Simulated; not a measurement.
# TaRu: the cost of one run

Program: an electronic-structure code. Level of theory: DFT r2SCAN, scalar-relativistic, plane waves, PAW. These are calculated values, not measurements.

2 further runs of the same task are left out: 2 set aside as unsound or not needed.

## Step 1: The structure to begin with

It takes space group Pm-3m (No. 221, cubic). The conventional cell has a = 3.155 Å, b = 3.155 Å, c = 3.155 Å, α = 90.00°, β = 90.00°, γ = 90.00°. Around Ta (site symmetry m-3m) lie 8 Ru at 2.73 Å. Ru (site symmetry m-3m) has 8 Ta at 2.73 Å in its first shell of neighbours.

As a file:

```
Ta Ru
1.0
    -3.15486    3.15486    3.15486
     3.15486   -3.15486    3.15486
     3.15486    3.15486   -3.15486
Ta Ru
4 4
Direct
  0.50000 0.50000 0.50000
  0.00000 0.00000 0.50000
  0.00000 0.50000 0.00000
  0.50000 0.00000 0.00000
  0.00000 0.00000 0.00000
  0.50000 0.50000 0.00000
  0.50000 0.00000 0.50000
  0.00000 0.50000 0.50000
```

It is built from the cell relaxed beforehand with the same method (15.70 Å³/atom).

## Step 2: The reference: the undisturbed cell on the scan's mesh

input.yaml reads:

```yaml
crystal:
  lattice:
    - [-3.1548630359, 3.1548630359, 3.1548630359]
    - [3.1548630359, -3.1548630359, 3.1548630359]
    - [3.1548630359, 3.1548630359, -3.1548630359]
  atoms:
    - { symbol: Ta, position: [0.5, 0.5, 0.5] }
    - { symbol: Ta, position: [0.0, 0.0, 0.5] }
    - { symbol: Ta, position: [0.0, 0.5, 0.0] }
    - { symbol: Ta, position: [0.5, 0.0, 0.0] }
    - { symbol: Ru, position: [0.0, 0.0, 0.0] }
    - { symbol: Ru, position: [0.5, 0.5, 0.0] }
    - { symbol: Ru, position: [0.5, 0.0, 0.5] }
    - { symbol: Ru, position: [0.0, 0.5, 0.5] }
basis:
  ecutwfc: 500
kpoints:
  mp_grid: { grid: [8, 8, 8] }
hamiltonian:
  xc: r2scan
scf:
  occupations: { method: gaussian, width: 0.15 }
output:
  forces: true
  stress: true
  eigenvalues: true
```

Command:

```bash
dft run input.yaml --threads 2 --pin off --max-ram 5120MiB --backend cpu --events-out ev --progress --plain --runs-dir out
```

**Question.** How long does this run take on 2 threads of AMD EPYC 9R45 (Zen 5), shared host, and how much memory does it need?

About 5 s, with a peak of 0.84 GiB.
